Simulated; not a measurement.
**BaAlGeH: response to strain**

Aim: deform BaAlGeH (equal xy, yz and zx engineering shear strains of -1 %) and compute stress, forces and field gradients with LAPW, PAW and all-electron datasets made for the crystal.

Computed with an electronic-structure code (DFT PBEsol, scalar-relativistic, unless a step's input says otherwise).

### 1 The structure to begin with

It takes space group P3m1 (No. 156, trigonal). The conventional cell has a = 4.345 Å, b = 4.345 Å, c = 5.216 Å, α = 90.00°, β = 90.00°, γ = 120.00°. Around Ba (site symmetry 3m) lie 3 H at 2.60 Å. Al (site symmetry 3m) has 1 H at 1.73 Å in its first shell of neighbours. Ge (site symmetry 3m) has 3 Al at 2.55 Å in its first shell of neighbours. H (site symmetry 3m) is surrounded by 1 Al at 1.73 Å.

Coordinates:

```cif
data_structure
_symmetry_space_group_name_H-M 'P 1'
_symmetry_Int_Tables_number 1
_cell_length_a 4.3448
_cell_length_b 4.3448
_cell_length_c 5.2161
_cell_angle_alpha 90.000
_cell_angle_beta 90.000
_cell_angle_gamma 120.000
_cell_volume 85.27
loop_
_atom_site_label
_atom_site_type_symbol
_atom_site_fract_x
_atom_site_fract_y
_atom_site_fract_z
_atom_site_occupancy
Ba1 Ba 0.00000 0.00000 0.00000 1
Al1 Al 0.66667 0.33333 0.53950 1
Ge1 Ge 0.33333 0.66667 0.45510 1
H1 H 0.66667 0.33333 0.87030 1
```

Atoms are numbered in the order of the input: Ba1, Al2, Ge3, H4.

### 2 The deformed structure

Space group P3m1 before, P1 after.

### 3 Full-potential LAPW

Input file input.yaml:

```yaml
crystal:
  lattice:
    - [4.3448392139, -0.0217241961, -0.0217241961]
    - [-2.1912333127, 3.7736032326, -0.0079516076]
    - [-0.0260803, -0.0260803, 5.21606]
  atoms:
    - { symbol: Ba, position: [0.0, 0.0, 0.0] }
    - { symbol: Al, position: [0.6666666667, 0.3333333333, 0.5395] }
    - { symbol: Ge, position: [0.3333333333, 0.6666666667, 0.4551] }
    - { symbol: H, position: [0.6666666667, 0.3333333333, 0.8703] }
kpoints:
  mp_grid: { grid: [8, 8, 6] }
  band_path:
    path:
      - [0.0, 0.0, 0.0]
      - [0.0, 0.0, 0.5]
      - [-0.5, 0.5, 0.0]
      - [0.0, 0.0, 0.0]
      - [0.0, -0.5, 0.0]
      - [-0.5, 0.0, 0.5]
      - [0.0, 0.0, 0.0]
      - [-0.5, 0.0, 0.0]
      - [0.0, -0.5, 0.5]
    npoints: 5
scf:
  occupations: { method: fermi_dirac, width: 0.02 }
hamiltonian:
  xc: pbesol
  pseudopotentials: { kind: all_electron, lapw: { basis_error: 0.001 } }
output:
  forces: true
  stress: true
  eigenvalues: true
```

Started as:

```console
$ dft run input.yaml --threads 1 --pin off --max-ram 4096MiB --backend cpu --events-out ev --progress --plain --runs-dir out
```

The program printed (excerpt; [...] marks lines left out):

```text
[...]
Pseudopotentials: kind: all_electron
Pseudopotential: Ba, LAPW, valence charge 28, Koelling and Harmon's equation, gaussian nucleus
Pseudopotential: Al, LAPW, valence charge 11, Koelling and Harmon's equation, gaussian nucleus
Pseudopotential: Ge, LAPW, valence charge 22, Koelling and Harmon's equation, gaussian nucleus
Pseudopotential: H, LAPW, valence charge 1, Koelling and Harmon's equation, gaussian nucleus
Functional definition: PBEsol
[...]
Crystal: 4 atoms, lattice volume = 85.268 Å³
Basis set: ecut = 298.23716538266495 eV, 991 PW (Γ), exchange–correlation at level 2
Bands: 38, of which v1, the nominal top of the filled ones, is band 31 counted from 1 (30 counted from 0)
Symmetry: 1 space group operations
Space group: P1 (ITA 1), of the structure as read, at distance tolerance 4.4e-5 Å
k-points: 196 of 384 (time reversal used)
[...]
SCF iter   1: F=—  HF=-284973.210244 eV  |F-HF|=—  |Δ(HF+E_count)|=         —  Δρ=3.48e-2  dr2=1.36e0  ethr=2.19e-3  ⟨swp⟩=2.0  Hψ=49649  notcnv=0
[...]
the basis was enlarged: its passes take 111.4 KiB over the memory plan, 1 of 1 planned eigensolver slots
[...]
SCF iter   9: F=-284972.683806 eV  HF=-284972.683806 eV  |F-HF|=8.15e-10  |Δ(HF+E_count)|=   4.70e-8  Δρ=3.64e-6  dr2=1.37e-8  ethr=2.44e-10  ⟨swp⟩=3.0  Hψ=22421  notcnv=0
[...]
NSCF: frozen V_eff on 41 k-points
SCF converged after 9 iterations
Free energy (F): -284972.683806 eV
[...]
E sigma→0 (E₀):  -284972.683806 eV
Fermi energy:    10.009553 eV
[...]
--- Forces (eV/Å), atoms counted from 1 ---
  atom   1  Ba    -0.02170261     0.00539075     0.00535035
  atom   2  Al    -0.00555921     0.00950843    -0.09015077
  atom   3  Ge     0.01695339    -0.02165273    -0.05822747
  atom   4  H      0.01030781     0.00675299     0.14302000
[...]
--- Stress (GPa, compression-positive) ---
       -1.304514       0.350357       0.218025
        0.350357      -0.946354       0.396793
        0.218025       0.396793      -1.288535
  P = ⅓ Tr σ = -1.1798 GPa (-11.798 kbar)
--- Band table (eV; the first three rows and the last of 196) ---
[...]
```

It took 2.2 min on 1 thread of Intel Xeon 6975P-C (Granite Rapids), shared host; peak memory 1.2 GiB.

In short: pressure -1.18 GPa; gap 0.76 eV; largest force 0.144 eV/Å.

### 4 Frozen-core PAW

Input file input.yaml:

```yaml
crystal:
  lattice:
    - [4.3448392139, -0.0217241961, -0.0217241961]
    - [-2.1912333127, 3.7736032326, -0.0079516076]
    - [-0.0260803, -0.0260803, 5.21606]
  atoms:
    - { symbol: Ba, position: [0.0, 0.0, 0.0] }
    - { symbol: Al, position: [0.6666666667, 0.3333333333, 0.5395] }
    - { symbol: Ge, position: [0.3333333333, 0.6666666667, 0.4551] }
    - { symbol: H, position: [0.6666666667, 0.3333333333, 0.8703] }
kpoints:
  mp_grid: { grid: [8, 8, 6] }
scf:
  occupations: { method: fermi_dirac, width: 0.02 }
hamiltonian:
  xc: pbesol
  pseudopotentials: { kind: paw }
output:
  forces: true
  stress: true
  eigenvalues: true
  efg: { contact_densities: true }
  write_density: true
  write_potential: true
  elf: true
  volumetric_format: npy
```

Started as:

```console
$ dft run input.yaml --threads 1 --pin off --max-ram 4096MiB --backend cpu --events-out ev --progress --plain --runs-dir out
```

The program printed (excerpt; [...] marks lines left out):

```text
Ba: output.efg is read without spin–orbit coupling, which moves field gradients at and beside such atoms by some per cent and up to a factor of two; PAW files take it under magnetization.noncollinear and magnetization.spin_orbit
[...]
Pseudopotentials: kind: paw
Pseudopotential: Ba, paw, valence charge 10, recommended cutoff 420 eV (normal)
Pseudopotential: Al, paw, valence charge 3, recommended cutoff 420 eV (normal)
Pseudopotential: Ge, paw, valence charge 14, recommended cutoff 420 eV (normal)
Pseudopotential: H, paw, valence charge 1, recommended cutoff 420 eV (normal)
Functional definition: PBEsol
[...]
Crystal: 4 atoms, lattice volume = 85.268 Å³
Basis set: ecut = 420 eV, 1681 PW (Γ), exchange–correlation on 60×60×72 points (8 copies of the dense FFT grid, shifted against one another)
[...]
  P = ⅓ Tr σ = -1.1747 GPa (-11.747 kbar)
--- PAW observables at the nuclei: V_zz in 10²¹ V/m², potentials from the cell's mean, atoms counted from 1 ---
  atom   1  Ba V_zz =    +3.757483   η = 0.2243   by run symmetry: allowed
            electrostatic potential = -9622.532784 V   contact ρ = 2062639.601102 e/Å³
  atom   2  Al V_zz =    +0.654190   η = 0.1972   by run symmetry: allowed
            electrostatic potential = -1229.885314 V   contact ρ = 10043.734298 e/Å³
  atom   3  Ge V_zz =    -3.408957   η = 0.1814   by run symmetry: allowed
            electrostatic potential = -4322.518806 V   contact ρ = 209845.934364 e/Å³
  atom   4  H  V_zz =    +0.500329   η = 0.0169   by run symmetry: allowed
            electrostatic potential = -43.905248 V   contact ρ = 2.787793 e/Å³
--- Band table (eV; the first three rows and the last of 196) ---
  k-point 0: bands = ["-19.6498", "-15.7514", "-15.7507", "-15.7100", "-15.7088", "-15.7057", "-5.0377", "-4.6669", "-4.6611", "-1.6898", "3.3031", "6.7992", "7.1058", "7.1821", "8.6835", "10.7706", "10.8252", "11.8605"]
[...]
```

It took 20 s on 1 thread of Intel Xeon 6975P-C (Granite Rapids), shared host; peak memory 0.66 GiB.

Read from it: pressure -1.17 GPa; gap on the k mesh 0.76 eV; largest force 0.148 eV/Å; Vzz Ba1 3.76 (η = 0.22), Al2 0.65 (η = 0.20), Ge3 -3.41 (η = 0.18), H4 0.50 (η = 0.02) (10²¹ V/m²).

Density in a lattice plane of the grid's cell (edges 4.34 and 5.22 Å, at 0.333 of the third edge), which holds Al and H.

Values in e/Å³, 12 rows by 10 columns:
```
0.12 0.20 0.21 0.14 0.10 0.20 0.65 0.87 0.31 0.12
0.08 0.11 0.11 0.09 0.10 0.24 0.84 1.13 0.37 0.13
0.08 0.08 0.08 0.08 0.10 0.21 0.43 0.48 0.27 0.13
0.11 0.10 0.10 0.11 0.13 0.19 0.21 0.21 0.20 0.15
0.17 0.15 0.15 0.16 0.19 0.17 0.08 0.07 0.13 0.20
0.21 0.20 0.20 0.20 0.23 0.19 0.08 0.07 0.15 0.23
0.19 0.20 0.20 0.19 0.20 0.20 0.14 0.13 0.18 0.20
0.14 0.15 0.15 0.14 0.13 0.13 0.13 0.13 0.13 0.13
0.09 0.11 0.12 0.10 0.08 0.07 0.07 0.07 0.07 0.08
0.09 0.13 0.14 0.10 0.06 0.05 0.05 0.05 0.05 0.06
0.12 0.21 0.23 0.15 0.07 0.06 0.07 0.07 0.06 0.06
0.14 0.26 0.29 0.18 0.10 0.11 0.19 0.21 0.13 0.09
```
Columns run along the first of these edges and rows up along the second, over one cell in 10 and 12 even steps from the bottom left corner. Atoms in the plane (fractional): Al at (0.67, 0.54), H at (0.67, 0.87).

ELF in the same plane.

Values, 12 rows by 10 columns:
```
0.14 0.39 0.44 0.21 0.10 0.73 1.00 1.00 0.90 0.21
0.08 0.14 0.15 0.08 0.14 0.83 0.99 1.00 0.93 0.30
0.14 0.12 0.12 0.12 0.22 0.64 0.94 0.96 0.77 0.31
0.41 0.38 0.37 0.39 0.41 0.40 0.45 0.47 0.38 0.41
0.64 0.54 0.52 0.60 0.66 0.33 0.05 0.09 0.15 0.63
0.68 0.54 0.51 0.63 0.75 0.50 0.06 0.14 0.25 0.75
0.64 0.52 0.50 0.60 0.71 0.66 0.23 0.16 0.54 0.72
0.51 0.47 0.46 0.50 0.55 0.56 0.48 0.46 0.54 0.56
0.24 0.22 0.22 0.22 0.25 0.29 0.29 0.29 0.29 0.27
0.10 0.15 0.16 0.11 0.08 0.09 0.12 0.12 0.10 0.08
0.16 0.37 0.41 0.24 0.07 0.08 0.26 0.31 0.14 0.06
0.23 0.52 0.57 0.34 0.09 0.30 0.90 0.94 0.57 0.10
```
Columns run along the first of these edges and rows up along the second, over one cell in 10 and 12 even steps from the bottom left corner. Atoms in the plane (fractional): Al at (0.67, 0.54), H at (0.67, 0.87).

Both are smooth fields of the valence electrons: close to the nuclei they are not physical.

Maxima of ELF outside the ion cores: 1.00 at H; 0.88 on the Al–Ge line, 1.0 Å from Al; 0.78 beside Ge, off the lines to its neighbours, 1.4 Å from Ge.

### 5 All-electron PAW on datasets made for the crystal

input.yaml, as its differences from that of step 4:

```diff
@@ -16,3 +16,3 @@
   xc: pbesol
-  pseudopotentials: { kind: paw }
+  pseudopotentials: { kind: all_electron, datasets: crystal }
 output:
@@ -22,5 +22 @@
   efg: { contact_densities: true }
-  write_density: true
-  write_potential: true
-  elf: true
-  volumetric_format: npy
```

Started as:

```console
$ dft run input.yaml --threads 1 --pin off --max-ram 4096MiB --backend cpu --events-out ev --progress --plain --runs-dir out
```

The program printed:

```text
hamiltonian.pseudopotentials.datasets: crystal makes datasets for this crystal and solves the spheres of its atoms anew in each pass: cutoff 260.0 eV, the density's 1560.0 eV; for an error of 0.50 meV an atom under PBE, 2.0 meV for the cell; an energy difference from a run of another recipe may be off by several times the error for the cell, under r2SCAN by more, where some 0.1 meV an atom stays at smaller errors; H in spheres of 0.751 Å, 1 of its electrons in bands; Al in spheres of 0.968 Å, 3 of its electrons in bands, 8 on its site; Ge in spheres of 1.376 Å, 14 of its electrons in bands; Ba in spheres of 1.376 Å, 10 of its electrons in bands; only band paths and densities of states list, in semicore columns, the levels of the semicore shells that are solved separately: 2s of Al, 2p of Al
Ba: output.efg is read without spin–orbit coupling, which moves field gradients at and beside such atoms by some per cent and up to a factor of two; PAW files take it under magnetization.noncollinear and magnetization.spin_orbit
Engine: dft
Pseudopotentials: kind: all_electron
Pseudopotential: Ba, paw, valence charge 10, recommended cutoff 260 eV (normal), Koelling and Harmon's equation, gaussian nucleus
Pseudopotential: Al, paw, valence charge 11, recommended cutoff 260 eV (normal), Koelling and Harmon's equation, gaussian nucleus
Pseudopotential: Ge, paw, valence charge 14, recommended cutoff 260 eV (normal), Koelling and Harmon's equation, gaussian nucleus
Pseudopotential: H, paw, valence charge 1, recommended cutoff 260 eV (normal), Koelling and Harmon's equation, gaussian nucleus
Functional definition: PBEsol
  exchange = pbesol_x
  correlation = pbesol_c
Crystal: 4 atoms, lattice volume = 85.268 Å³
Basis set: ecut = 260 eV, 801 PW (Γ), exchange–correlation on 60×60×72 points (8 copies of the dense FFT grid, shifted against one another)
Bands: 18, of which v1, the nominal top of the filled ones, is band 14 counted from 1 (13 counted from 0)
Symmetry: 1 space group operations
Space group: P1 (ITA 1), of the structure as read, at distance tolerance 4.4e-5 Å
k-points: 196 of 384 (time reversal used)
Non-local potential: Ba, projectors of the file, l = 0: 2, l = 1: 2, l = 2: 2, l = 3: 2
Non-local potential: Al, projectors of the file, l = 0: 1, l = 1: 1
Non-local potential: Ge, projectors of the file, l = 0: 1, l = 1: 1, l = 2: 2
Non-local potential: H, projectors of the file, l = 0: 1, l = 1: 1
PAW form: soft (Blöchl's): semilocal exchange-correlation on the pseudo side does not see the compensation charge
PAW one-centre angular grid: Ba, 194 points (default); XC on its mesh's 1851 points in the sphere
PAW one-centre angular grid: Al, 110 points (default); XC on its mesh's 1887 points in the sphere
PAW one-centre angular grid: Ge, 590 points (default); XC on its mesh's 1911 points in the sphere
PAW one-centre angular grid: H, 110 points (default); XC on its mesh's 2063 points in the sphere
Initial density: superposition of atomic densities (neutral atoms: chi_scale 0, normalization atom)
Initial wavefunctions: pseudopotential atomic-orbital guess
Functional: x = pbesol(κ = 0.804, μ = 0.12345679012345678), c = pbesol(β = 0.046)
iter 1 solved again at ethr=5.53e-3 eV; its pass at ethr=1.00e-1 eV (dr2=1.55e0 eV) is discarded
SCF iter   1: F=—  HF=-284973.114173 eV  |F-HF|=—  |Δ(HF+E_count)|=         —  Δρ=3.96e-2  dr2=1.57e0  ethr=5.53e-3  ⟨swp⟩=4.1  Hψ=19513  notcnv=0
preconditioner: auto → Resta (q_TF=auto, 2.266 Å⁻¹)  ε∞=3.6  [insulator: Δε(μ)=1.014 eV  Ē_g=10.032 eV  σ=0.020 eV  W_gap=1.00  n_scr=20 (ndim 8)  ℏωp=16.1 eV  f_vac=0.000  D(μ)=0.00/eV (n_scr^D=0)  ε∞_Penn≈3.6]
SCF iter   2: F=—  HF=-284972.774865 eV  |F-HF|=—  |Δ(HF+E_count)|=   3.39e-1  Δρ=1.93e-2  dr2=3.90e-1  ethr=5.53e-3  ⟨swp⟩=3.0  Hψ=7521  notcnv=0  defer=2
iter 3 solved again at ethr=2.57e-5 eV; its pass at ethr=1.39e-3 eV (dr2=7.20e-3 eV) is discarded
SCF iter   3: F=—  HF=-284972.684437 eV  |F-HF|=—  |Δ(HF+E_count)|=   9.04e-2  Δρ=3.24e-3  dr2=7.36e-3  ethr=2.57e-5  ⟨swp⟩=4.7  Hψ=19568  notcnv=0  defer=154
SCF iter   4: F=—  HF=-284972.685073 eV  |F-HF|=—  |Δ(HF+E_count)|=   6.35e-4  Δρ=1.52e-3  dr2=1.72e-3  ethr=2.57e-5  ⟨swp⟩=2.7  Hψ=7189  notcnv=0  defer=72
SCF iter   5: F=—  HF=-284972.685237 eV  |F-HF|=—  |Δ(HF+E_count)|=   1.65e-4  Δρ=7.07e-4  dr2=4.39e-4  ethr=6.13e-6  ⟨swp⟩=2.3  Hψ=7504  notcnv=0  defer=65
SCF iter   6: F=—  HF=-284972.685342 eV  |F-HF|=—  |Δ(HF+E_count)|=   1.04e-4  Δρ=2.72e-4  dr2=7.18e-5  ethr=1.57e-6  ⟨swp⟩=2.1  Hψ=6390  notcnv=0  defer=31
SCF iter   7: F=—  HF=-284972.685368 eV  |F-HF|=—  |Δ(HF+E_count)|=   2.59e-5  Δρ=1.13e-4  dr2=1.21e-5  ethr=2.56e-7  ⟨swp⟩=3.1  Hψ=6823  notcnv=0  defer=30
SCF iter   8: F=—  HF=-284972.685372 eV  |F-HF|=—  |Δ(HF+E_count)|=   4.44e-6  Δρ=2.16e-5  dr2=4.72e-7  ethr=4.32e-8  ⟨swp⟩=3.1  Hψ=7011  notcnv=0  defer=26
SCF iter   9: F=-284972.685372 eV  HF=-284972.685372 eV  |F-HF|=1.16e-10  |Δ(HF+E_count)|=   2.47e-7  Δρ=3.80e-6  dr2=1.36e-8  ethr=1.68e-9  ⟨swp⟩=4.0  Hψ=8471  notcnv=0  defer=23
SCF 1 converged in 9 iterations: F = -284972.685370 eV  dr2 = 1.36e-8
  Residual-converged pass: ⟨swp⟩=4.5  Hψ=11795  notcnv=0  max |occ|·‖R‖ = 6.7e-6 eV (tolerance 6.7e-6 eV)  dr2=1.38e-8  dr2_onsite=1.02e-8  max |Δocc| = 3.3e-13
SCF converged after 9 iterations
Free energy (F): -284972.685370 eV
Harris-Foulkes:  -284972.685370 eV  (|F-HF|=1.16e-10)
Internal energy: -284972.685370 eV  (E = F + TS)
E sigma→0 (E₀):  -284972.685370 eV
Past the cutoff: the bands carry plane waves up to 1.75 times it, of which those up to 1.5 times it add -0.000270 eV an atom, each by itself; the spheres take 0.000155 eV an atom off the energy for waves past 1.75 times it
By the cutoff:   a pressure is off by up to 0.006 GPa (1.2 times the spheres' own share and the shells' term, over an atom's volume, and 0.004 GPa: a bound that held against runs at twice the plane waves)
Past the cutoffs: a stress includes 0.0018 GPa for waves and charges beyond them, in addition to the slope of what the spheres take
In the spheres:  the bands' charges fall short by 2.6e-7 e at most (sound up to 1e-3), those of shells solved beside the bands by 1.9e-7 e (sound up to 5e-4)
Fermi energy:    10.009554 eV
--- Per-component energies (eV) ---
  The terms above E_closure are by the made datasets' own strengths, without shells solved beside the bands.
--- Forces (eV/Å), atoms counted from 1 ---
  atom   1  Ba    -0.02169437     0.00538497     0.00528694
  atom   2  Al    -0.00555787     0.00951052    -0.09022856
  atom   3  Ge     0.01695495    -0.02165360    -0.05826887
  atom   4  H      0.01029615     0.00675837     0.14319767
  max |Σ_I F_I| component: 1.28e-5 eV/Å
--- Stress (GPa, compression-positive) ---
       -1.307510       0.350322       0.218022
        0.350322      -0.949429       0.396769
        0.218022       0.396769      -1.291578
  P = ⅓ Tr σ = -1.1828 GPa (-11.828 kbar)
  It holds what live shells' own plane waves past their cutoff add
--- PAW observables at the nuclei: V_zz in 10²¹ V/m², potentials from the cell's mean, atoms counted from 1 ---
  atom   1  Ba V_zz =    +3.786108   η = 0.2247   by run symmetry: allowed
            electrostatic potential = -9620.211262 V   contact ρ = 2062257.070919 e/Å³
  atom   2  Al V_zz =    +0.691685   η = 0.1797   by run symmetry: allowed
            electrostatic potential = -1228.473724 V   contact ρ = 10049.806006 e/Å³
  atom   3  Ge V_zz =    -3.427586   η = 0.1791   by run symmetry: allowed
            electrostatic potential = -4320.882900 V   contact ρ = 209914.021770 e/Å³
  atom   4  H  V_zz =    +0.490170   η = 0.0094   by run symmetry: allowed
            electrostatic potential = -43.923504 V   contact ρ = 2.791841 e/Å³
--- Band table (eV; the first three rows and the last of 196) ---
  k-point 0: bands = ["-17.5516", "-13.6493", "-13.6486", "-13.6104", "-13.6094", "-13.6072", "-2.9396", "-2.5690", "-2.5632", "0.4069", "5.4009", "8.8973", "9.2042", "9.2804", "10.7827", "12.8715"]
  k-point 1: bands = ["-17.5508", "-13.6493", "-13.6486", "-13.6104", "-13.6094", "-13.6071", "-3.0193", "-2.5669", "-2.5611", "0.6030", "5.1691", "9.0481", "9.2800", "9.3539", "10.8731", "12.3504"]
  k-point 2: bands = ["-17.5491", "-13.6493", "-13.6486", "-13.6105", "-13.6094", "-13.6071", "-3.1628", "-2.5627", "-2.5569", "1.0194", "4.6867", "9.3963", "9.4575", "9.5252", "11.0238", "11.7890"]
  k-point 195: bands = ["-17.5027", "-13.6492", "-13.6463", "-13.6108", "-13.6098", "-13.6051", "-3.2154", "-2.9158", "-2.6760", "1.7780", "4.3366", "6.4291", "8.1106", "8.8729", "11.3503", "13.1732"]
```

It took 48 s on 1 thread of Intel Xeon 6975P-C (Granite Rapids), shared host; peak memory 1.7 GiB.

Result: pressure -1.18 GPa; gap on the k mesh 0.76 eV; largest force 0.144 eV/Å; Vzz Ba1 3.79 (η = 0.22), Al2 0.69 (η = 0.18), Ge3 -3.43 (η = 0.18), H4 0.49 (η = 0.01) (10²¹ V/m²).

### 6 Side by side

Stress (GPa, compression positive):

| method | xx | yy | zz | yz | xz | xy |
| --- | --- | --- | --- | --- | --- | --- |
| LAPW | -1.30 | -0.95 | -1.29 | 0.40 | 0.22 | 0.35 |
| PAW | -1.30 | -0.94 | -1.28 | 0.40 | 0.22 | 0.35 |
| crystal datasets | -1.31 | -0.95 | -1.29 | 0.40 | 0.22 | 0.35 |

Forces (eV/Å):

```csv
atom,LAPW x,LAPW y,LAPW z,PAW x,PAW y,PAW z,crystal datasets x,crystal datasets y,crystal datasets z
Ba1,-0.022,0.005,0.005,-0.022,0.005,0.005,-0.022,0.005,0.005
Al2,-0.006,0.010,-0.090,-0.006,0.010,-0.094,-0.006,0.010,-0.090
Ge3,0.017,-0.022,-0.058,0.017,-0.022,-0.058,0.017,-0.022,-0.058
H4,0.010,0.007,0.143,0.010,0.007,0.147,0.010,0.007,0.143
```

```
          method  pressure (GPa)  gap on the k mesh (eV)  largest force (eV/Å)  Vzz Ba1 (10²¹ V/m²)  Vzz Al2 (10²¹ V/m²)  Vzz Ge3 (10²¹ V/m²)  SCF cycles, by the record's count
            LAPW           -1.18                    0.76                 0.144                    –                    –                    –                                  9
             PAW           -1.17                    0.76                 0.148                 3.76                 0.65                -3.41                                  7
crystal datasets           -1.18                    0.76                 0.144                 3.79                 0.69                -3.43                                  9
```

### 7 Outcome

| quantity | value |
| --- | --- |
| pressure | LAPW -1.18, PAW -1.17, crystal datasets -1.18 GPa |
| largest shear or deviatoric stress (LAPW) | 0.40 GPa |

What this shows: The largest part of the stress beyond the pressure is 0.40 GPa in size, in the yz component; the atoms are carried along and not relaxed. No run of the undeformed cell stands beside it, so pressure and stress hold what the given cell had before the change, as far as its symmetry allows. PAW: stress within 0.01 GPa of LAPW, forces within 5 meV/Å. Crystal datasets: stress within 0.01 GPa of LAPW, forces within 1 meV/Å. Spin-orbit coupling is left out, though the cell holds Ba; in elements this heavy it can shift bands and gaps by tenths of an eV.

The gaps are Kohn-Sham values of a semilocal functional, not quasiparticle or optical gaps. Such gaps usually fall short of the measured ones.
